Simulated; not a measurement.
# AlRh: a relaxation

This session takes AlRh and sets out to find the bulk's equilibrium cell.

Method: DFT PBEsol, scalar-relativistic, plane waves, PAW.

1 further run of the same task is left out (set aside as unsound or not needed).

### 1 The starting structure

Symmetry: Pm-3m, No. 221, cubic system. Conventional cell: a = 2.977 Å, b = 2.977 Å, c = 2.977 Å, α = 90.00°, β = 90.00°, γ = 90.00°. Around Al (site symmetry m-3m) lie 8 Rh at 2.58 Å. Rh (site symmetry m-3m) is surrounded by 8 Al at 2.58 Å.

As a file:

```xyz
2
Lattice="2.9773 0.0000 0.0000 0.0000 2.9773 0.0000 0.0000 0.0000 2.9773" Properties=species:S:1:pos:R:3 pbc="T T T"
Al    0.0000    0.0000    0.0000
Rh    1.4887    1.4887    1.4887
```

The structure comes from the Materials Project (structure only).

### 2 Probe: one point at the start

input.yaml reads:

```yaml
crystal:
  lattice:
    - [2.97732247, 0.0, 0.0]
    - [0.0, 2.97732247, 0.0]
    - [0.0, 0.0, 2.97732247]
  atoms:
    - { symbol: Al, position: [0.0, 0.0, 0.0] }
    - { symbol: Rh, position: [0.5, 0.5, 0.5] }
basis:
  ecutwfc: 420
kpoints:
  mp_grid: { grid: [6, 6, 6] }
hamiltonian:
  xc: pbesol
scf:
  occupations: { method: gaussian, width: 0.1 }
output:
  forces: true
  stress: true
  eigenvalues: true
```

Run with:

```
dft run input.yaml --threads 1 --pin off --max-ram 3072MiB --backend cpu --events-out ev --progress --plain --runs-dir out
```

What it wrote, cut to the lines that bear on the results:

```text
Warning: RAYON_NUM_THREADS=1 ignored (pool sized by the plan → 1); use --threads N
[...]
Pseudopotentials: kind: paw
Pseudopotential: Al, paw, valence charge 3, recommended cutoff 420 eV (normal), Al.paw
Pseudopotential: Rh, paw, valence charge 17, recommended cutoff 420 eV (normal), Rh.paw
Functional definition: PBEsol
[...]
Crystal: 2 atoms, lattice volume = 26.392 Å³
Basis set: ecut = 420 eV, 485 PW (Γ), exchange–correlation on 40×40×40 points (8 copies of the dense FFT grid, shifted against one another)
Bands: 14, of which v1, the nominal top of the filled ones, is band 10 counted from 1 (9 counted from 0)
Symmetry: 48 space group operations
Space group: Pm-3m (ITA 221), of the structure as read, at distance tolerance 3.0e-5 Å
k-points: 20 of 216
[...]
SCF iter   1: F=—  HF=-6865.471464 eV  |F-HF|=—  |Δ(HF+E_count)|=         —  Δρ=7.26e-3  dr2=1.42e-2  ethr=1.77e-3  ⟨swp⟩=4.8  Hψ=1392  notcnv=0
[...]
SCF iter   6: F=-6865.468732 eV  HF=-6865.468732 eV  |F-HF|=3.64e-12  |Δ(HF+E_count)|=  2.22e-10  Δρ=6.25e-7  dr2=1.94e-11  ethr=2.22e-11  ⟨swp⟩=1.6  Hψ=837  notcnv=0
[...]
SCF converged after 6 iterations
Free energy (F): -6865.468732 eV
[...]
E sigma→0 (E₀):  -6865.467695 eV
Entropy (-TS):   -0.002074 eV (-1.037 meV/atom)
Fermi energy:    17.037230 eV
[...]
--- Forces (eV/Å), atoms counted from 1 ---
  atom   1  Al    -0.00000000     0.00000000    -0.00000000
  atom   2  Rh     0.00000000     0.00000000     0.00000000
[...]
--- Stress (GPa, compression-positive) ---
       -0.933743       0.000000       0.000000
        0.000000      -0.933743       0.000000
        0.000000       0.000000      -0.933743
  P = ⅓ Tr σ = -0.9337 GPa (-9.337 kbar)
--- Band table (eV; the first three rows and the last of 20) ---
  k-point 0: bands = ["-61.7719", "-29.6654", "-29.6654", "-29.6654", "6.1300", "12.0013", "12.0013", "15.2907", "15.2907", "15.2907", "22.0246", "22.0246", "22.0246", "26.5375"]
[...]
```

Run time: 1 s. Hardware: 1 thread of an x86-64 CPU, shared host; peak memory 0.31 GiB.

The probe gives pressure -0.9 GPa, largest force 0.00 eV/Å, gap on this mesh none (metal). By this gap the next run takes a mesh of 14×14×14.

### 3 Full relaxation

input.yaml, as its differences from that of step 2:

```diff
@@ -11,3 +11,3 @@
 kpoints:
-  mp_grid: { grid: [6, 6, 6] }
+  mp_grid: { grid: [14, 14, 14] }
 hamiltonian:
@@ -20 +20,6 @@
   eigenvalues: true
+relax:
+  adjacent_minimum: "off"
+  f_tol: 0.005
+  max_steps: 80
+  cell: { stress_tol: 0.05 }
```

Run with:

```
dft run input.yaml --threads 1 --pin off --max-ram 3072MiB --backend cpu --events-out ev --progress --plain --runs-dir out
```

What it wrote:

```text
Warning: RAYON_NUM_THREADS=1 ignored (pool sized by the plan → 1); use --threads N
Engine: dft, x86_64-unknown-linux-gnu
[... 4 set-up lines as earlier in the session ...]
  exchange = pbesol_x
  correlation = pbesol_c
Crystal: 2 atoms, lattice volume = 26.392 Å³
Basis set: ecut = 420 eV, 485 PW (Γ), exchange–correlation on 40×40×40 points (8 copies of the dense FFT grid, shifted against one another)
Bands: 14, of which v1, the nominal top of the filled ones, is band 10 counted from 1 (9 counted from 0)
[... 2 set-up lines as earlier in the session ...]
k-points: 120 of 2744
Non-local potential: Al, projectors of the file, l = 0: 2, l = 1: 2, l = 2: 1
Non-local potential: Rh, projectors of the file, l = 0: 3, l = 1: 2, l = 2: 2, l = 3: 1
PAW form: soft (Blöchl's): semilocal exchange-correlation on the pseudo side does not see the compensation charge
PAW frozen core: Al, regenerated for the run's functional, and the local potential with it (the file was generated under x = pbe(κ = 0.804, μ = 0.2195149727645171), c = pbe(β = 0.06672455060314922))
PAW frozen core: Rh, regenerated for the run's functional, and the local potential with it (the file was generated under x = pbe(κ = 0.804, μ = 0.2195149727645171), c = pbe(β = 0.06672455060314922))
PAW one-centre angular grid: Al, 110 points (default); XC on 64 Gauss nodes
PAW one-centre angular grid: Rh, 590 points (default); XC on 64 Gauss nodes
Initial density: superposition of atomic densities (neutral atoms: chi_scale 0, normalization atom), corrected by the library's trained network
Initial wavefunctions: pseudopotential atomic-orbital guess
Functional: x = pbesol(κ = 0.804, μ = 0.12345679012345678), c = pbesol(β = 0.046)
SCF iter   1: F=—  HF=-6865.476015 eV  |F-HF|=—  |Δ(HF+E_count)|=         —  Δρ=8.52e-3  dr2=2.00e-2  ethr=1.77e-3  ⟨swp⟩=4.8  Hψ=8202  notcnv=0
preconditioner: auto → none  [insulator: Δε(μ)=0.133 eV  Ē_g=9.312 eV  σ=0.100 eV  W_gap=0.62  n_scr=6 (ndim 8)  ℏωp=25.0 eV  f_vac=0.000  D(μ)=0.25/eV (n_scr^D=0)  ε∞_Penn≈8.2]
SCF iter   2: F=—  HF=-6865.472393 eV  |F-HF|=—  |Δ(HF+E_count)|=   3.62e-3  Δρ=1.79e-3  dr2=5.97e-4  ethr=9.99e-5  ⟨swp⟩=2.1  Hψ=3220  notcnv=0
SCF iter   3: F=—  HF=-6865.472285 eV  |F-HF|=—  |Δ(HF+E_count)|=   1.08e-4  Δρ=5.79e-4  dr2=3.81e-5  ethr=2.99e-6  ⟨swp⟩=1.3  Hψ=1785  notcnv=0
SCF iter   4: F=—  HF=-6865.472161 eV  |F-HF|=—  |Δ(HF+E_count)|=   1.25e-4  Δρ=3.41e-5  dr2=7.06e-8  ethr=5.00e-10  ⟨swp⟩=4.9  Hψ=9175  notcnv=0
iter 5 did not close the SCF: its close was put off for the readings that it lacked (scf_convergence_deferred on its scf_iter line)
SCF iter   5: F=-6865.472161 eV  HF=-6865.472161 eV  |F-HF|=2.14e-9  |Δ(HF+E_count)|=   6.57e-8  Δρ=5.30e-6  dr2=4.26e-9  ethr=3.53e-10  ⟨swp⟩=2.0  Hψ=2877  notcnv=0
SCF iter   6: F=-6865.472161 eV  HF=-6865.472161 eV  |F-HF|=9.09e-13  |Δ(HF+E_count)|=  4.46e-11  Δρ=7.05e-7  dr2=2.25e-11  ethr=2.13e-11  ⟨swp⟩=1.5  Hψ=5035  notcnv=0
SCF 1 converged in 6 iterations: F = -6865.472161 eV  dr2 = 2.25e-11
relax step   1: F+E_penalty+E_count = -6865.47216072 eV  Δ(F+E_penalty+E_count) = +0.000e0 eV  max|allowed force component| = 3.088e-29 eV/Å  Δτ_max = 0.0000 Å  P = -1.192 GPa  Ω = 26.392 Å³  (6 SCF iters, dr2 threshold 1.00e-7 eV, accepted)
Crystal: 2 atoms, lattice volume = 26.218 Å³
Initial density: handed on by an earlier stage of this run
Initial wavefunctions: those handed on with the density
iter 1 solved again at ethr=1.88e-6 eV; its pass at ethr=3.10e-3 eV (dr2=3.76e-4 eV) is discarded
SCF iter   1: F=—  HF=-6865.472978 eV  |F-HF|=—  |Δ(HF+E_count)|=         —  Δρ=1.04e-3  dr2=3.69e-4  ethr=1.88e-6  ⟨swp⟩=2.9  Hψ=10055  notcnv=0
preconditioner: auto → none  [insulator: Δε(μ)=0.135 eV  Ē_g=9.388 eV  σ=0.100 eV  W_gap=0.64  n_scr=6 (ndim 8)  ℏωp=25.1 eV  f_vac=0.000  D(μ)=0.26/eV (n_scr^D=0)  ε∞_Penn≈8.2]
SCF iter   2: F=—  HF=-6865.472905 eV  |F-HF|=—  |Δ(HF+E_count)|=   7.37e-5  Δρ=2.99e-4  dr2=2.65e-5  ethr=1.84e-6  ⟨swp⟩=1.9  Hψ=2172  notcnv=0
SCF iter   3: F=—  HF=-6865.472785 eV  |F-HF|=—  |Δ(HF+E_count)|=   1.20e-4  Δρ=6.49e-5  dr2=1.20e-6  ethr=1.32e-7  ⟨swp⟩=1.4  Hψ=1850  notcnv=0
iter 4 did not close the SCF: its close was put off for the readings that it lacked (scf_convergence_deferred on its scf_iter line)
SCF iter   4: F=-6865.472785 eV  HF=-6865.472785 eV  |F-HF|=1.29e-9  |Δ(HF+E_count)|=   3.23e-7  Δρ=8.92e-6  dr2=3.83e-9  ethr=6.00e-9  ⟨swp⟩=2.2  Hψ=2212  notcnv=0
iter 5 did not close the SCF: its close was put off for the readings that it lacked (scf_convergence_deferred on its scf_iter line)
SCF iter   5: F=-6865.472785 eV  HF=-6865.472785 eV  |F-HF|=5.46e-12  |Δ(HF+E_count)|=   2.57e-9  Δρ=5.00e-7  dr2=1.92e-11  ethr=1.91e-11  ⟨swp⟩=1.9  Hψ=2214  notcnv=0
SCF iter   6: F=-6865.472785 eV  HF=-6865.472785 eV  |F-HF|=0.00e0  |Δ(HF+E_count)|=    0.00e0  Δρ=6.25e-8  dr2=4.26e-13  ethr=1.00e-12  ⟨swp⟩=1.0  Hψ=3840  notcnv=0
SCF 2 converged in 6 iterations: F = -6865.472785 eV  dr2 = 4.26e-13
relax step   2: F+E_penalty+E_count = -6865.47278457 eV  Δ(F+E_penalty+E_count) = -6.238e-4 eV  max|allowed force component| = 6.508e-30 eV/Å  Δτ_max = 0.0000 Å  P = +0.205 GPa  Ω = 26.218 Å³  energy of the carried Pulay correction = +8.159e-5 eV  (6 SCF iters, dr2 threshold 2.00e-7 eV, accepted)
Crystal: 2 atoms, lattice volume = 26.243 Å³
iter 1 solved again at ethr=3.74e-8 eV; its pass at ethr=3.10e-3 eV (dr2=7.48e-6 eV) is discarded
SCF iter   1: F=—  HF=-6865.472903 eV  |F-HF|=—  |Δ(HF+E_count)|=         —  Δρ=1.50e-4  dr2=7.56e-6  ethr=3.74e-8  ⟨swp⟩=2.9  Hψ=9902  notcnv=0
preconditioner: auto → none  [insulator: Δε(μ)=0.135 eV  Ē_g=9.385 eV  σ=0.100 eV  W_gap=0.64  n_scr=6 (ndim 8)  ℏωp=25.1 eV  f_vac=0.000  D(μ)=0.26/eV (n_scr^D=0)  ε∞_Penn≈8.2]
SCF iter   2: F=—  HF=-6865.472789 eV  |F-HF|=—  |Δ(HF+E_count)|=   1.14e-4  Δρ=4.53e-5  dr2=6.23e-7  ethr=3.74e-8  ⟨swp⟩=2.0  Hψ=2241  notcnv=0
iter 3 did not close the SCF: its close was put off for the readings that it lacked (scf_convergence_deferred on its scf_iter line)
SCF iter   3: F=-6865.472789 eV  HF=-6865.472789 eV  |F-HF|=1.98e-8  |Δ(HF+E_count)|=   1.82e-7  Δρ=9.15e-6  dr2=2.46e-8  ethr=3.11e-9  ⟨swp⟩=1.4  Hψ=1813  notcnv=0
iter 4 did not close the SCF: its close was put off for the readings that it lacked (scf_convergence_deferred on its scf_iter line)
SCF iter   4: F=-6865.472789 eV  HF=-6865.472789 eV  |F-HF|=2.91e-11  |Δ(HF+E_count)|=   6.28e-9  Δρ=1.35e-6  dr2=8.74e-11  ethr=1.23e-10  ⟨swp⟩=2.3  Hψ=2222  notcnv=0
iter 5 did not close the SCF: its close was put off for the readings that it lacked (scf_convergence_deferred on its scf_iter line)
SCF iter   5: F=-6865.472789 eV  HF=-6865.472789 eV  |F-HF|=3.64e-12  |Δ(HF+E_count)|=  4.55e-11  Δρ=7.80e-8  dr2=1.65e-12  ethr=1.00e-12  ⟨swp⟩=1.4  Hψ=1826  notcnv=0
SCF iter   6: F=-6865.472789 eV  HF=-6865.472789 eV  |F-HF|=0.00e0  |Δ(HF+E_count)|=    0.00e0  Δρ=1.45e-8  dr2=3.40e-14  ethr=1.00e-12  ⟨swp⟩=1.0  Hψ=3840  notcnv=0
SCF 3 converged in 6 iterations: F = -6865.472789 eV  dr2 = 3.40e-14
relax step   3: F+E_penalty+E_count = -6865.47278872 eV  Δ(F+E_penalty+E_count) = -4.157e-6 eV  max|allowed force component| = 5.036e-29 eV/Å  Δτ_max = 0.0000 Å  P = -0.002 GPa  Ω = 26.243 Å³  energy of the carried Pulay correction = +6.966e-5 eV  (6 SCF iters, dr2 threshold 1.05e-7 eV, accepted)
Initial wavefunctions: pseudopotential atomic-orbital guess (no wavefunctions were taken with the density)
iter 1 solved again at ethr=1.15e-8 eV; its pass at ethr=3.10e-3 eV (dr2=2.31e-6 eV) is discarded
SCF iter   1: F=—  HF=-6865.472833 eV  |F-HF|=—  |Δ(HF+E_count)|=         —  Δρ=1.04e-5  dr2=4.99e-9  ethr=1.15e-8  ⟨swp⟩=3.1  Hψ=13124  notcnv=0
preconditioner: auto → none  [insulator: Δε(μ)=0.135 eV  Ē_g=9.384 eV  σ=0.100 eV  W_gap=0.64  n_scr=6 (ndim 8)  ℏωp=25.1 eV  f_vac=0.000  D(μ)=0.26/eV (n_scr^D=0)  ε∞_Penn≈8.2]
SCF iter   2: F=—  HF=-6865.472720 eV  |F-HF|=—  |Δ(HF+E_count)|=   1.13e-4  Δρ=4.71e-6  dr2=1.76e-9  ethr=2.49e-11  ⟨swp⟩=2.0  Hψ=2895  notcnv=0
SCF iter   3: F=—  HF=-6865.472720 eV  |F-HF|=—  |Δ(HF+E_count)|=  4.22e-10  Δρ=1.89e-6  dr2=1.47e-10  ethr=8.78e-12  ⟨swp⟩=2.1  Hψ=2866  notcnv=0
iter 4 did not close the SCF: its close was put off for the readings that it lacked (scf_convergence_deferred on its scf_iter line)
SCF iter   4: F=-6865.472720 eV  HF=-6865.472720 eV  |F-HF|=3.64e-12  |Δ(HF+E_count)|=  1.59e-10  Δρ=3.60e-7  dr2=8.32e-12  ethr=1.00e-12  ⟨swp⟩=1.1  Hψ=1722  notcnv=0
iter 5 did not close the SCF: its close was put off for the readings that it lacked (scf_convergence_deferred on its scf_iter line)
SCF iter   5: F=-6865.472720 eV  HF=-6865.472720 eV  |F-HF|=9.09e-13  |Δ(HF+E_count)|=  6.37e-12  Δρ=3.19e-8  dr2=6.53e-14  ethr=1.00e-12  ⟨swp⟩=1.0  Hψ=1680  notcnv=0
iter 6 did not close the SCF: its close was put off for the readings that it lacked (scf_convergence_deferred on its scf_iter line)
SCF iter   6: F=-6865.472720 eV  HF=-6865.472720 eV  |F-HF|=0.00e0  |Δ(HF+E_count)|=    0.00e0  Δρ=3.28e-9  dr2=1.84e-15  ethr=1.00e-12  ⟨swp⟩=1.0  Hψ=1680  notcnv=0
iter 7 did not close the SCF: its close was put off for the readings that it lacked (scf_convergence_deferred on its scf_iter line)
SCF iter   7: F=-6865.472720 eV  HF=-6865.472720 eV  |F-HF|=0.00e0  |Δ(HF+E_count)|=  9.09e-13  Δρ=7.00e-10  dr2=6.58e-17  ethr=1.00e-12  ⟨swp⟩=1.0  Hψ=1680  notcnv=0
SCF iter   8: F=-6865.472720 eV  HF=-6865.472720 eV  |F-HF|=9.09e-13  |Δ(HF+E_count)|=    0.00e0  Δρ=1.64e-10  dr2=8.28e-18  ethr=1.00e-12  ⟨swp⟩=2.0  Hψ=4210  notcnv=0
SCF 4 converged in 8 iterations: F = -6865.472720 eV  dr2 = 8.28e-18
relax step   4: F+E_penalty+E_count = -6865.47272005 eV  Δ(F+E_penalty+E_count) = +6.867e-5 eV  max|allowed force component| = 1.670e-29 eV/Å  Δτ_max = 0.0000 Å  P = -0.003 GPa  Ω = 26.243 Å³  stress off target by 3.26e-3 GPa  SCF on the basis re-selected at this cell (its energy is not comparable with the rows above)  (8 SCF iters)
basis re-selected at this cell: Δ(F+E_penalty+E_count) = +6.867e-5 eV, ΔP = -0.001 GPa vs the last step (what re-selecting the basis moved, of the pressure what is left beyond the Pulay correction that the steps carried, after the strain that the cell walked since its last selection, with what the two solves' SCF thresholds leave and, on support functions, any second-order correction that the steps lacked; it is no measure of the basis error at this ecutwfc). This SCF's stress stands 3.26e-3 GPa from its target on what of the cell is left free (relax.cell.stress_tol is 5.00e-2 GPa) and its largest allowed force component is 1.67e-29 eV/Å (relax.f_tol is 5.00e-3 eV/Å): within both
SCF converged after 8 iterations
Free energy (F): -6865.472720 eV
Harris-Foulkes:  -6865.472720 eV  (|F-HF|=9.09e-13)
Internal energy: -6865.471398 eV  (E = F + TS)
E sigma→0 (E₀):  -6865.472059 eV
Entropy (-TS):   -0.001322 eV (-0.661 meV/atom)
Fermi energy:    17.116219 eV
--- Per-component energies (eV) ---
  E_band       = -145.041748
  E_kinetic    = 603.261306
  E_local      = -2166.248683  (includes V_loc(G=0)·N_el)
  E_nonlocal   = 366.895917
  E_hartree    = 819.316878
  E_xc         = -262.670513
  E_vxc        = -310.621496  (∫ρ·V_xc dr)
  E_paw        = -3979.638917  (= ΣΔE_a)
  E_vpaw       = -276.963394  (= ΣTr[D̂ρ^β])
  E_aug_tail   = 0.000845  (compensation charges beyond the density's cutoff)
  E_ewald      = -2246.683570
  E_core_change = 0.295339  (= ΣΔE_core)
  E_smearing   = -0.001322  (= −TS)
  E_closure    = -0.000000  (closes the sum)
  Σ components = -6865.472720   (vs F -6865.472720, Δ=0.00e0)
--- Forces (eV/Å), atoms counted from 1 ---
  atom   1  Al    -0.00000000     0.00000000    -0.00000000
  atom   2  Rh     0.00000000     0.00000000    -0.00000000
  max |Σ_I F_I| component: 3.39e-29 eV/Å
--- Stress (GPa, compression-positive) ---
       -0.003264       0.000000       0.000000
        0.000000      -0.003264      -0.000000
       -0.000000      -0.000000      -0.003264
  P = ⅓ Tr σ = -0.0033 GPa (-0.033 kbar)
--- Band table (eV; the first three rows and the last of 120) ---
  k-point 0: bands = ["-61.6871", "-29.5787", "-29.5787", "-29.5787", "6.2059", "12.0714", "12.0714", "15.3876", "15.3876", "15.3876", "22.1618", "22.1618", "22.1618", "26.6770"]
  k-point 1: bands = ["-61.6866", "-29.5863", "-29.5781", "-29.5781", "6.3033", "12.1023", "12.1061", "15.2885", "15.2885", "15.3979", "21.6043", "22.3394", "22.3394", "26.5056"]
  k-point 2: bands = ["-61.6851", "-29.6077", "-29.5763", "-29.5763", "6.5915", "12.1868", "12.1905", "15.0301", "15.0301", "15.4267", "20.4467", "22.8337", "22.8337", "26.0455"]
  k-point 119: bands = ["-61.6556", "-29.6977", "-29.6977", "-29.6977", "11.1617", "11.1617", "11.1617", "16.6402", "16.6402", "18.9186", "19.9254", "19.9254", "19.9254", "23.8861"]
--- Relaxed structure (3 steps of the walk, 3 accepted, 1 SCFs on fresh bases) ---
  F+E_penalty+E_count = -6865.47272005 eV   max|allowed force component| = 1.670e-29 eV/Å   (the final SCF, on the basis selected at the relaxed cell)
  cell:  # Å, volume = 26.2432 Å³
    - [2.9717059234223377, -2.407412430484045e-34, -3.209883240645393e-35]
    - [-2.407412430484045e-34, 2.9717059234223377, 0.0]
    - [-1.6049416203226965e-35, 0.0, 2.9717059234223377]
  atoms:
    - { symbol: Al, position: [-2.5739069428970333e-47, -4.211369959126165e-37, -3.369095967302158e-37] }
    - { symbol: Rh, position: [0.49999999999999994, 0.49999999999999994, 0.49999999999999994] }
```

Wall time 11 s (1 thread of an x86-64 CPU, shared host); peak memory 0.38 GiB.

The steps of the relaxation:

```csv
step,E - E(step 1) (eV/cell),largest force component (eV/Å),pressure (GPa),volume (Å³)
1,0.0000,0.0000,-1.19,26.39
2,-0.0006,0.0000,0.20,26.22
3,-0.0006,0.0000,0.00,26.24
4,-0.0006,0.0000,0.00,26.24
```

Step 1 is the start. Step 4 repeats the geometry before it on a plane-wave basis chosen anew for that cell, so its energy need not be comparable with the rows above.

|  | before | after | change |
| --- | --- | --- | --- |
| a (Å) | 2.977 | 2.972 | -0.2 % |
| b (Å) | 2.977 | 2.972 | -0.2 % |
| c (Å) | 2.977 | 2.972 | -0.2 % |
| volume (Å³/atom) | 13.20 | 13.12 | -0.6 % |
| shortest distance (Å) | 2.578 | 2.574 | -0.2 % |
| space group (0.01 Å) | Pm-3m | Pm-3m | same |

Forces and stress were held to the start's 48 operations: a distortion of lower symmetry was not tested.

### 4 A run with other settings

input.yaml reads:

```yaml
crystal:
  lattice:
    - [2.9717059234, 0.0, 0.0]
    - [0.0, 2.9717059234, 0.0]
    - [0.0, 0.0, 2.9717059234]
  atoms:
    - { symbol: Al, position: [0.0, 0.0, 0.0] }
    - { symbol: Rh, position: [0.5, 0.5, 0.5] }
basis:
  ecutwfc: 420
kpoints:
  mp_grid: { grid: [14, 14, 14] }
hamiltonian:
  xc: pbesol
scf:
  occupations: { method: methfessel_paxton, width: 1.0 }
  max_iter: 100
output:
  forces: true
  eigenvalues: true
  stress: true
```

Run with:

```
dft run input.yaml --threads 1 --pin off --max-ram 3072MiB --backend cpu --events-out ev --progress --plain --runs-dir out
```

What it wrote, cut to the lines that bear on the results:

```text
Warning: RAYON_NUM_THREADS=1 ignored (pool sized by the plan → 1); use --threads N
band count auto-derived: 15 (N_el = 20.0; filled up to band 10; 14 by the electrons, moments and atoms)
[...]
[... 4 set-up lines as earlier in the session ...]
[...]
Crystal: 2 atoms, lattice volume = 26.243 Å³
Basis set: ecut = 420 eV, 485 PW (Γ), exchange–correlation on 40×40×40 points (8 copies of the dense FFT grid, shifted against one another)
Bands: 15, of which v1, the nominal top of the filled ones, is band 10 counted from 1 (9 counted from 0)
[... 2 set-up lines as earlier in the session ...]
k-points: 120 of 2744
[...]
SCF converged after 5 iterations
Stability not checked: this state was not tested for a lower state beside it, because cold or Methfessel-Paxton smearing, or corrected tetrahedra, fill the levels in a way that the test cannot read (fill_not_monotonic; see scf.lower_state_search)
Free energy (F): -6865.457945 eV
[...]
E sigma→0 (E₀):  -6865.470994 eV
Entropy (-TS):   0.052198 eV (26.099 meV/atom)
Fermi energy:    16.952168 eV
[...]
--- Forces (eV/Å), atoms counted from 1 ---
  atom   1  Al    -0.00000000     0.00000000     0.00000000
  atom   2  Rh     0.00000000     0.00000000     0.00000000
[...]
--- Stress (GPa, compression-positive) ---
       -0.128836      -0.000000      -0.000000
       -0.000000      -0.128836       0.000000
        0.000000       0.000000      -0.128836
  P = ⅓ Tr σ = -0.1288 GPa (-1.288 kbar)
--- Band table (eV; the first three rows and the last of 120) ---
  k-point 0: bands = ["-61.6628", "-29.5557", "-29.5557", "-29.5557", "6.2051", "12.0834", "12.0834", "15.4052", "15.4052", "15.4052", "22.1606", "22.1606", "22.1606", "26.6787", "26.6787"]
[...]
```

Wall time 3.2 s (1 thread of an x86-64 CPU, shared host); peak memory 0.35 GiB.

### 5 Checking the result

The program finished normally. That alone doesn't make the input a sound one.

Look at the input: scf.occupations.method is methfessel_paxton; scf.occupations.width is 1.0. 

To undo it: set scf.occupations.method to gaussian and scf.occupations.width to 0.1.

```
    run     ending        energy change  pressure (GPa)  gap (eV)  force (eV/Å)  cycles   time
 step 3  converged                    0             0.0      0.00          0.00       -   11 s
altered  converged  +0.5 meV/atom (σ→0)            -0.1      0.00          0.00       5  3.2 s
```

Changing the smearing moves the energy by +0.5 meV/atom (σ→0 values).

### 6 Results

| quantity | value |
| --- | --- |
| bulk: relaxed cell | a = 2.972 Å, b = 2.972 Å, c = 2.972 Å, α = 90.00°, β = 90.00°, γ = 90.00° |
| bulk: space group (0.01 Å) | Pm-3m (No. 221) |
| bulk: volume | 13.12 Å³/atom |
| bulk: formation energy (elements from runs with the same settings, not shown) | -1.09 eV/atom |

What this shows: The bulk cell shrank by 0.6 % in volume on relaxing.
